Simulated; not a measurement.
# C: element swaps in one structure

What happens to the structure of C under C → Pb; C → B? Each swap replaces an element on all its sites; cell and atoms are relaxed again.

Method: DFT PBE, scalar-relativistic, plane waves, PAW.

3 further runs of the same task are left out: 3 set aside as unsound or not needed.

## (1) The starting structure

It takes space group P6_3/mmc (No. 194, hexagonal). Conventional cell: a = 2.467 Å, b = 2.467 Å, c = 8.465 Å, α = 90.00°, β = 90.00°, γ = 120.00°. Around C (site symmetry -6m2) lie 3 C at 1.42 Å.

Coordinates:

```
C
1.0
     2.46653    0.00000    0.00000
    -1.23327    2.13608    0.00000
     0.00000    0.00000    8.46545
C
4
Direct
  0.00000 0.00000 0.25000
  0.00000 0.00000 0.75000
  0.33333 0.66667 0.25000
  0.66667 0.33333 0.75000
```

It goes back to an entry of the Materials Project.

It is the result of an earlier relaxation at this level (volume 11.15 Å³/atom; gap on the mesh: none (metal)).

## (2) C → Pb: the starting cell

The start of Pb: fractional positions of relaxed C, cell scaled by 1.524, a guess from tabulated radii.

## (3) Probe: one point at the start (Pb)

Input file input.yaml:

```yaml
crystal:
  lattice:
    - [3.7586049878, 0.0, 0.0]
    - [-1.8793024939, 3.2550474022, 0.0]
    - [0.0, 0.0, 12.9000024241]
  atoms:
    - { symbol: Pb, position: [0.0, 0.0, 0.25] }
    - { symbol: Pb, position: [0.0, 0.0, 0.75] }
    - { symbol: Pb, position: [0.3333333333, 0.6666666667, 0.25] }
    - { symbol: Pb, position: [0.6666666667, 0.3333333333, 0.75] }
basis:
  ecutwfc: 420
kpoints:
  mp_grid: { grid: [6, 6, 2] }
hamiltonian:
  xc: pbe
scf:
  occupations: { method: gaussian, width: 0.1 }
output:
  forces: true
  stress: true
  eigenvalues: true
```

Started as:

```sh
dft run input.yaml --threads 1 --pin off --max-ram 2560MiB --backend cpu --events-out ev --progress --plain --runs-dir out
```

Log (excerpt; [...] marks lines left out):

```text
[...]
SCF converged after 6 iterations
Free energy (F): -47597.591349 eV
[...]
E sigma→0 (E₀):  -47597.591349 eV
Fermi energy:    8.351082 eV
[...]
--- Forces (eV/Å), atoms counted from 1 ---
  atom   1  Pb     0.00000000    -0.00000000     0.00000000
  atom   2  Pb     0.00000000     0.00000000     0.00000000
  atom   3  Pb     0.00000000     0.00000000     0.00000000
  atom   4  Pb     0.00000000    -0.00000000     0.00000000
[...]
--- Stress (GPa, compression-positive) ---
      123.295213       0.000000       0.000000
        0.000000     123.295213       0.000000
        0.000000       0.000000      -0.061267
  P = ⅓ Tr σ = 82.1764 GPa (821.764 kbar)
--- Band table (eV; the first three rows and the last of 14) ---
[...]
```

Wall time 7.8 s (1 thread of Intel Xeon Platinum 8259CL at 2.50GHz (Skylake/Cascade Lake), shared host); peak memory 0.43 GiB.

The probe gives pressure 82.2 GPa, largest force 0.00 eV/Å, gap on this mesh none (metal). Stress or forces are large, so a loose relaxation on a coarse mesh comes first.

## (4) Rough relaxation on the coarse mesh (Pb)

Changes to input.yaml since step 3:

```diff
@@ -22 +22,6 @@
   eigenvalues: true
+relax:
+  adjacent_minimum: "off"
+  f_tol: 0.05
+  max_steps: 60
+  cell: { stress_tol: 0.5 }
```

Started as:

```sh
dft run input.yaml --threads 1 --pin off --max-ram 2560MiB --backend cpu --events-out ev --progress --plain --runs-dir out
```

Log:

```text
Warning: RAYON_NUM_THREADS=1 ignored (pool sized by the plan → 1); use --threads N
Engine: dft, x86_64-unknown-linux-gnu
Pseudopotentials: kind: paw
Pseudopotential: Pb, paw, valence charge 14, recommended cutoff 420 eV (normal), Pb.paw
Functional definition: PBE
  parameter kappa = 0.804
  parameter beta = 0.06672455060314922
  exchange = pbe_x(kappa = kappa, mu = beta*pi^2/3)
  correlation = pbe_c(beta = beta)
Crystal: 4 atoms, lattice volume = 157.824 Å³
Basis set: ecut = 420 eV, 3079 PW (Γ), exchange–correlation on 54×54×180 points (8 copies of the dense FFT grid, shifted against one another)
Bands: 34, of which v1, the nominal top of the filled ones, is band 28 counted from 1 (27 counted from 0)
Symmetry: 24 space group operations
Space group: P63/mmc (ITA 194), of the structure as read, at distance tolerance 5.4e-5 Å
k-points: 14 of 72
Non-local potential: Pb, projectors of the file, l = 0: 2, l = 1: 2, l = 2: 2, l = 3: 2
PAW form: soft (Blöchl's): semilocal exchange-correlation on the pseudo side does not see the compensation charge
PAW one-centre angular grid: Pb, 590 points (default); XC on 64 Gauss nodes
Initial density: superposition of atomic densities (neutral atoms: chi_scale 0, normalization atom), corrected by the library's trained network
Initial wavefunctions: pseudopotential atomic-orbital guess
Functional: x = pbe(κ = 0.804, μ = 0.2195149727645171), c = pbe(β = 0.06672455060314922)
SCF iter   1: F=—  HF=-47597.521979 eV  |F-HF|=—  |Δ(HF+E_count)|=         —  Δρ=5.26e-3  dr2=4.85e-2  ethr=1.77e-3  ⟨swp⟩=23.9  Hψ=4465  notcnv=0
preconditioner: auto → Resta (q_TF=auto, 2.296 Å⁻¹)  ε∞=2.3  [insulator: Δε(μ)=0.857 eV  Ē_g=19.504 eV  σ=0.100 eV  W_gap=1.00  n_scr=38 (ndim 8)  ℏωp=22.1 eV  f_vac=0.365  D(μ)=0.00/eV (n_scr^D=0)  ε∞_Penn≈2.3]
SCF iter   2: F=—  HF=-47597.578107 eV  |F-HF|=—  |Δ(HF+E_count)|=   5.61e-2  Δρ=2.82e-3  dr2=1.74e-2  ethr=8.67e-5  ⟨swp⟩=7.4  Hψ=1533  notcnv=0  defer=12
SCF iter   3: F=—  HF=-47597.589923 eV  |F-HF|=—  |Δ(HF+E_count)|=   1.18e-2  Δρ=5.04e-4  dr2=1.01e-3  ethr=3.11e-5  ⟨swp⟩=4.2  Hψ=809  notcnv=0  defer=10
SCF iter   4: F=—  HF=-47597.591240 eV  |F-HF|=—  |Δ(HF+E_count)|=   1.32e-3  Δρ=2.27e-4  dr2=7.51e-5  ethr=1.80e-6  ⟨swp⟩=6.5  Hψ=1163  notcnv=0  defer=10
SCF iter   5: F=—  HF=-47597.591341 eV  |F-HF|=—  |Δ(HF+E_count)|=   1.01e-4  Δρ=3.69e-5  dr2=2.10e-6  ethr=1.34e-7  ⟨swp⟩=6.4  Hψ=1449  notcnv=0  defer=14
iter 6 did not close the SCF: its close was put off until two iterations running show no level that it waits for move by more than its bar (scf_convergence_deferred on its scf_iter line)
SCF iter   6: F=-47597.591349 eV  HF=-47597.591349 eV  |F-HF|=3.40e-7  |Δ(HF+E_count)|=   7.83e-6  Δρ=7.71e-6  dr2=9.14e-8  ethr=1.00e-12  ⟨swp⟩=24.7  Hψ=11757  notcnv=2
iter 7 did not close the SCF: its close was put off until two iterations running show no level that it waits for move by more than its bar (scf_convergence_deferred on its scf_iter line)
SCF iter   7: F=-47597.591350 eV  HF=-47597.591350 eV  |F-HF|=3.19e-9  |Δ(HF+E_count)|=   3.72e-7  Δρ=1.41e-6  dr2=2.93e-9  ethr=1.63e-10  ⟨swp⟩=11.4  Hψ=3081  notcnv=0
SCF iter   8: F=-47597.591350 eV  HF=-47597.591350 eV  |F-HF|=7.28e-11  |Δ(HF+E_count)|=   4.14e-9  Δρ=5.71e-7  dr2=4.85e-10  ethr=5.24e-12  ⟨swp⟩=3.4  Hψ=1897  notcnv=0
SCF 1 converged in 8 iterations: F = -47597.591350 eV  dr2 = 4.85e-10
relax step   1: F+E_penalty+E_count = -47597.59134951 eV  Δ(F+E_penalty+E_count) = +0.000e0 eV  max|allowed force component| = 9.067e-16 eV/Å  Δτ_max = 0.0000 Å  P = +82.176 GPa  Ω = 157.824 Å³  (8 SCF iters, dr2 threshold 1.00e-7 eV, accepted)
[... from here on, the SCF cycles and remarks between the steps are left out ...]
relax step   2: F+E_penalty+E_count = -47607.19053512 eV  Δ(F+E_penalty+E_count) = -9.599e0 eV  max|allowed force component| = 6.014e-16 eV/Å  Δτ_max = 0.0000 Å  P = +50.552 GPa  Ω = 173.583 Å³  energy of the carried Pulay correction = -3.111e-3 eV  (8 SCF iters, dr2 threshold 4.00e-7 eV, accepted)
relax step   3: F+E_penalty+E_count = -47613.43821677 eV  Δ(F+E_penalty+E_count) = -6.248e0 eV  max|allowed force component| = 3.978e-16 eV/Å  Δτ_max = 0.0000 Å  P = +32.057 GPa  Ω = 190.080 Å³  energy of the carried Pulay correction = -5.984e-3 eV  (6 SCF iters, dr2 threshold 4.00e-7 eV, accepted)
relax step   4: F+E_penalty+E_count = -47617.47340076 eV  Δ(F+E_penalty+E_count) = -4.035e0 eV  max|allowed force component| = 1.480e-16 eV/Å  Δτ_max = 0.0000 Å  P = +18.823 GPa  Ω = 207.290 Å³  energy of the carried Pulay correction = -8.645e-3 eV  (8 SCF iters, dr2 threshold 4.00e-7 eV, accepted)
relax step   5: F+E_penalty+E_count = -47619.85194596 eV  Δ(F+E_penalty+E_count) = -2.379e0 eV  max|allowed force component| = 3.793e-16 eV/Å  Δτ_max = 0.0000 Å  P = +9.919 GPa  Ω = 225.111 Å³  energy of the carried Pulay correction = -1.111e-2 eV  (6 SCF iters, dr2 threshold 4.00e-7 eV, accepted)
relax step   6: F+E_penalty+E_count = -47621.07560496 eV  Δ(F+E_penalty+E_count) = -1.224e0 eV  max|allowed force component| = 6.476e-17 eV/Å  Δτ_max = 0.0000 Å  P = +3.770 GPa  Ω = 233.887 Å³  energy of the carried Pulay correction = -1.264e-2 eV  (6 SCF iters, dr2 threshold 4.00e-7 eV, accepted)
relax step   7: F+E_penalty+E_count = -47621.35311833 eV  Δ(F+E_penalty+E_count) = -2.775e-1 eV  max|allowed force component| = 4.626e-16 eV/Å  Δτ_max = 0.0000 Å  P = +0.185 GPa  Ω = 233.610 Å³  energy of the carried Pulay correction = -1.307e-2 eV  (5 SCF iters, dr2 threshold 4.00e-7 eV, accepted)
relax step   8: F+E_penalty+E_count = -47621.40311558 eV  Δ(F+E_penalty+E_count) = -5.000e-2 eV  max|allowed force component| = 1.897e-16 eV/Å  Δτ_max = 0.0000 Å  P = -0.180 GPa  Ω = 222.719 Å³  energy of the carried Pulay correction = -1.214e-2 eV  (5 SCF iters, dr2 threshold 4.00e-7 eV, accepted)
relax step   9: F+E_penalty+E_count = -47621.46187407 eV  Δ(F+E_penalty+E_count) = -5.876e-2 eV  max|allowed force component| = 1.897e-16 eV/Å  Δτ_max = 0.0000 Å  P = -0.216 GPa  Ω = 211.066 Å³  energy of the carried Pulay correction = -1.097e-2 eV  (6 SCF iters, dr2 threshold 4.00e-7 eV, accepted)
relax step  10: F+E_penalty+E_count = -47621.53955742 eV  Δ(F+E_penalty+E_count) = -7.768e-2 eV  max|allowed force component| = 1.018e-16 eV/Å  Δτ_max = 0.0000 Å  P = -0.259 GPa  Ω = 199.614 Å³  energy of the carried Pulay correction = -9.699e-3 eV  (5 SCF iters, dr2 threshold 4.00e-7 eV, accepted)
relax step  11: F+E_penalty+E_count = -47621.55820411 eV  Δ(F+E_penalty+E_count) = -1.865e-2 eV  max|allowed force component| = 1.318e-16 eV/Å  Δτ_max = 0.0000 Å  P = -0.423 GPa  Ω = 197.331 Å³  energy of the carried Pulay correction = -9.442e-3 eV  (4 SCF iters, dr2 threshold 4.00e-7 eV, accepted)
relax step  12: F+E_penalty+E_count = -47621.64821311 eV  Δ(F+E_penalty+E_count) = -9.001e-2 eV  max|allowed force component| = 7.401e-17 eV/Å  Δτ_max = 0.0000 Å  P = -0.289 GPa  Ω = 185.278 Å³  energy of the carried Pulay correction = -7.898e-3 eV  (6 SCF iters, dr2 threshold 4.00e-7 eV, accepted)
relax step  13: F+E_penalty+E_count = -47621.81223210 eV  Δ(F+E_penalty+E_count) = -1.640e-1 eV  max|allowed force component| = 3.123e-17 eV/Å  Δτ_max = 0.0000 Å  P = -0.348 GPa  Ω = 173.406 Å³  energy of the carried Pulay correction = -6.200e-3 eV  (6 SCF iters, dr2 threshold 4.00e-7 eV, accepted)
relax step  14: F+E_penalty+E_count = -47622.06048950 eV  Δ(F+E_penalty+E_count) = -2.483e-1 eV  max|allowed force component| = 1.735e-17 eV/Å  Δτ_max = 0.0000 Å  P = -0.767 GPa  Ω = 161.616 Å³  energy of the carried Pulay correction = -4.307e-3 eV  (5 SCF iters, dr2 threshold 4.00e-7 eV, accepted)
relax step  15: F+E_penalty+E_count = -47622.20622383 eV  Δ(F+E_penalty+E_count) = -1.457e-1 eV  max|allowed force component| = 3.238e-17 eV/Å  Δτ_max = 0.0000 Å  P = -0.106 GPa  Ω = 149.012 Å³  energy of the carried Pulay correction = -1.972e-3 eV  (5 SCF iters, dr2 threshold 4.00e-7 eV, accepted)
relax step  16: F+E_penalty+E_count = -47622.22273549 eV  Δ(F+E_penalty+E_count) = -1.651e-2 eV  max|allowed force component| = 9.252e-17 eV/Å  Δτ_max = 0.0000 Å  P = +0.309 GPa  Ω = 144.287 Å³  energy of the carried Pulay correction = -1.023e-3 eV  (5 SCF iters, dr2 threshold 4.00e-7 eV, accepted)
relax step  17: F+E_penalty+E_count = -47622.18326013 eV  Δ(F+E_penalty+E_count) = +3.948e-2 eV  max|allowed force component| = 8.153e-17 eV/Å  Δτ_max = 0.0000 Å  P = -2.576 GPa  Ω = 144.188 Å³  energy of the carried Pulay correction = -1.165e-3 eV  (5 SCF iters, dr2 threshold 4.00e-7 eV, rejected (line search))
relax step  18: F+E_penalty+E_count = -47622.22450255 eV  Δ(F+E_penalty+E_count) = -1.767e-3 eV  max|allowed force component| = 3.816e-17 eV/Å  Δτ_max = 0.0000 Å  P = +0.073 GPa  Ω = 143.472 Å³  energy of the carried Pulay correction = -8.720e-4 eV  (7 SCF iters, accepted)
relax step  19: F+E_penalty+E_count = -47623.04694764 eV  Δ(F+E_penalty+E_count) = -8.224e-1 eV  max|allowed force component| = 7.806e-17 eV/Å  Δτ_max = 0.0000 Å  P = +7.102 GPa  Ω = 143.472 Å³  stress off target by 1.06e1 GPa  SCF on the basis re-selected at this cell (its energy is not comparable with the rows above)  (7 SCF iters)
relax step  20: F+E_penalty+E_count = -47623.35313083 eV  Δ(F+E_penalty+E_count) = -3.062e-1 eV  max|allowed force component| = 1.758e-16 eV/Å  Δτ_max = 0.0000 Å  P = +5.284 GPa  Ω = 145.705 Å³  energy of the carried Pulay correction = -2.804e-4 eV  (6 SCF iters, dr2 threshold 4.00e-7 eV, accepted)
relax step  21: F+E_penalty+E_count = -47623.65887327 eV  Δ(F+E_penalty+E_count) = -3.057e-1 eV  max|allowed force component| = 8.789e-17 eV/Å  Δτ_max = 0.0000 Å  P = +2.774 GPa  Ω = 152.729 Å³  energy of the carried Pulay correction = -1.090e-3 eV  (6 SCF iters, dr2 threshold 4.00e-7 eV, accepted)
relax step  22: F+E_penalty+E_count = -47623.89900615 eV  Δ(F+E_penalty+E_count) = -2.401e-1 eV  max|allowed force component| = 7.401e-17 eV/Å  Δτ_max = 0.0000 Å  P = +1.122 GPa  Ω = 155.977 Å³  energy of the carried Pulay correction = -1.466e-3 eV  (6 SCF iters, dr2 threshold 4.00e-7 eV, accepted)
relax step  23: F+E_penalty+E_count = -47624.06158715 eV  Δ(F+E_penalty+E_count) = -1.626e-1 eV  max|allowed force component| = 2.776e-16 eV/Å  Δτ_max = 0.0000 Å  P = +0.032 GPa  Ω = 158.985 Å³  energy of the carried Pulay correction = -1.805e-3 eV  (6 SCF iters, dr2 threshold 4.00e-7 eV, accepted)
relax step  24: F+E_penalty+E_count = -47623.74481177 eV  Δ(F+E_penalty+E_count) = +3.168e-1 eV  max|allowed force component| = 2.035e-16 eV/Å  Δτ_max = 0.0000 Å  P = +3.733 GPa  Ω = 148.354 Å³  energy of the carried Pulay correction = -6.866e-4 eV  (6 SCF iters, dr2 threshold 4.00e-7 eV, rejected (line search))
relax step  25: F+E_penalty+E_count = -47624.07319698 eV  Δ(F+E_penalty+E_count) = -1.161e-2 eV  max|allowed force component| = 2.961e-16 eV/Å  Δτ_max = 0.0000 Å  P = +0.072 GPa  Ω = 158.705 Å³  energy of the carried Pulay correction = -1.791e-3 eV  (8 SCF iters, accepted)
relax step  26: F+E_penalty+E_count = -47624.08077036 eV  Δ(F+E_penalty+E_count) = -7.573e-3 eV  max|allowed force component| = 1.388e-16 eV/Å  Δτ_max = 0.0000 Å  P = -0.057 GPa  Ω = 159.163 Å³  energy of the carried Pulay correction = -1.832e-3 eV  (5 SCF iters, dr2 threshold 4.00e-7 eV, accepted)
relax step  27: F+E_penalty+E_count = -47624.09009193 eV  Δ(F+E_penalty+E_count) = -9.322e-3 eV  max|allowed force component| = 1.388e-16 eV/Å  Δτ_max = 0.0000 Å  P = +0.075 GPa  Ω = 159.163 Å³  stress off target by 1.58e-1 GPa  SCF on the basis re-selected at this cell (its energy is not comparable with the rows above)  (5 SCF iters)
basis re-selected at this cell: Δ(F+E_penalty+E_count) = -9.322e-3 eV, ΔP = +0.132 GPa vs the last step (what re-selecting the basis moved, of the pressure what is left beyond the Pulay correction that the steps carried, after the strain that the cell walked since its last selection, with what the two solves' SCF thresholds leave and, on support functions, any second-order correction that the steps lacked; it is no measure of the basis error at this ecutwfc). The dense FFT grid was sized anew with the basis: this SCF ran on 40×40×40 points, the steps before it on 36×36×48, so part of this shift can come from that change (see relax.cell in the input reference). This SCF's stress stands 1.58e-1 GPa from its target on what of the cell is left free (relax.cell.stress_tol is 5.00e-1 GPa) and its largest allowed force component is 1.39e-16 eV/Å (relax.f_tol is 5.00e-2 eV/Å): within both
SCF converged after 5 iterations
Free energy (F): -47624.090092 eV
Harris-Foulkes:  -47624.090092 eV  (|F-HF|=4.66e-10)
Internal energy: -47624.064503 eV  (E = F + TS)
E sigma→0 (E₀):  -47624.077297 eV
Entropy (-TS):   -0.025589 eV (-6.397 meV/atom)
Fermi energy:    7.462255 eV
--- Per-component energies (eV) ---
  E_band       = -344.994207
  E_kinetic    = 1153.813655
  E_local      = -5169.027109  (includes V_loc(G=0)·N_el)
  E_nonlocal   = 1398.443428
  E_hartree    = 2070.235827
  E_xc         = -879.586911
  E_vxc        = -525.396158  (∫ρ·V_xc dr)
  E_paw        = -41624.822404  (= ΣΔE_a)
  E_vpaw       = -1343.298098  (= ΣTr[D̂ρ^β])
  E_aug_tail   = 0.000189  (compensation charges beyond the density's cutoff)
  E_ewald      = -4573.121179
  E_smearing   = -0.025589  (= −TS)
  E_closure    = -0.000000  (closes the sum)
  Σ components = -47624.090092   (vs F -47624.090092, Δ=0.00e0)
--- Forces (eV/Å), atoms counted from 1 ---
  atom   1  Pb     0.00000000     0.00000000     0.00000000
  atom   2  Pb     0.00000000    -0.00000000     0.00000000
  atom   3  Pb     0.00000000    -0.00000000     0.00000000
  atom   4  Pb     0.00000000     0.00000000     0.00000000
  max |Σ_I F_I| component: 1.11e-16 eV/Å
--- Stress (GPa, compression-positive) ---
        0.157897       0.000000       0.000000
       -0.000000       0.157897       0.000000
        0.000000       0.000000      -0.091825
  P = ⅓ Tr σ = 0.0747 GPa (0.747 kbar)
--- Band table (eV; the first three rows and the last of 14) ---
  k-point 0: bands = ["-10.3636", "-9.9077", "-9.9077", "-9.6740", "-9.6740", "-9.6587", "-9.6372", "-9.6372", "-9.6039", "-9.6039", "-9.5920", "-9.5414", "-9.5414", "-9.4909", "-9.4909", "-9.4773", "-9.4773", "-9.4685", "-9.4685", "-9.2614", "-3.5482", "-0.9695", "0.5820", "2.4661", "3.8596", "5.5906", "5.5906", "6.8829", "6.8829", "8.2912", "9.9621", "9.9671", "9.9671", "10.9373"]
[... 3 lines left out ...]
--- Relaxed structure (25 steps of the walk, 23 accepted, 2 SCFs on fresh bases) ---
  F+E_penalty+E_count = -47624.09009193 eV   max|allowed force component| = 1.388e-16 eV/Å   (the final SCF, on the basis selected at the relaxed cell)
  cell:  # Å, volume = 159.1626 Å³
    - [5.5859071795234545, 0.0, 0.0]
    - [-2.7929535897617273, 4.837537520649193, 0.0]
    - [0.0, 0.0, 5.890104200320437]
  atoms:
    - { symbol: Pb, position: [1.8153235229559017e-32, 3.950046486901955e-32, 0.25] }
    - { symbol: Pb, position: [-1.518254128415932e-32, -4.045947131832825e-32, 0.75] }
    - { symbol: Pb, position: [0.3333333333333333, 0.6666666666666667, 0.25] }
    - { symbol: Pb, position: [0.6666666666666667, 0.3333333333333333, 0.75] }
```

It took 1.9 min on 1 thread of Intel Xeon Platinum 8259CL at 2.50GHz (Skylake/Cascade Lake), shared host; peak memory 0.49 GiB.

The steps of the relaxation:

```
step  E - E(step 1) (eV/cell)  largest force component (eV/Å)  pressure (GPa)  volume (Å³)
   1                   0.0000                          0.0000           82.18       157.82
   2                  -9.5992                          0.0000           50.55       173.58
   3                 -15.8469                          0.0000           32.06       190.08
   4                 -19.8821                          0.0000           18.82       207.29
   5                 -22.2606                          0.0000            9.92       225.11
   6                 -23.4843                          0.0000            3.77       233.89
   7                 -23.7618                          0.0000            0.18       233.61
   8                 -23.8118                          0.0000           -0.18       222.72
   9                 -23.8705                          0.0000           -0.22       211.07
  10                 -23.9482                          0.0000           -0.26       199.61
  11                 -23.9669                          0.0000           -0.42       197.33
  12                 -24.0569                          0.0000           -0.29       185.28
  13                 -24.2209                          0.0000           -0.35       173.41
  14                 -24.4691                          0.0000           -0.77       161.62
  15                 -24.6149                          0.0000           -0.11       149.01
  16                 -24.6314                          0.0000            0.31       144.29
  17                 -24.5919                          0.0000           -2.58       144.19
  18                 -24.6332                          0.0000            0.07       143.47
  19                 -25.4556                          0.0000            7.10       143.47
  20                 -25.7618                          0.0000            5.28       145.71
  21                 -26.0675                          0.0000            2.77       152.73
  22                 -26.3077                          0.0000            1.12       155.98
  23                 -26.4702                          0.0000            0.03       158.99
  24                 -26.1535                          0.0000            3.73       148.35
  25                 -26.4818                          0.0000            0.07       158.70
  26                 -26.4894                          0.0000           -0.06       159.16
  27                 -26.4987                          0.0000            0.07       159.16
```

Step 1 is the start. Steps 19, 27 each repeat the geometry before them on a plane-wave basis chosen anew, so the energy can jump there without any move. Steps 17, 24 were tried and not accepted.

|  | before | after | change |
| --- | --- | --- | --- |
| a (Å) | 3.759 | 5.586 | +48.6 % |
| b (Å) | 3.759 | 5.586 | +48.6 % |
| c (Å) | 12.900 | 5.890 | -54.3 % |
| volume (Å³/atom) | 39.46 | 39.79 | +0.8 % |
| shortest distance (Å) | 2.170 | 2.945 | +35.7 % |
| space group (0.01 Å) | P6_3/mmc | P6_3/mmc | same |

The run keeps the 24 symmetry operations of the start, so it could not have lowered the symmetry.

(Continued in part 2 of 4.)
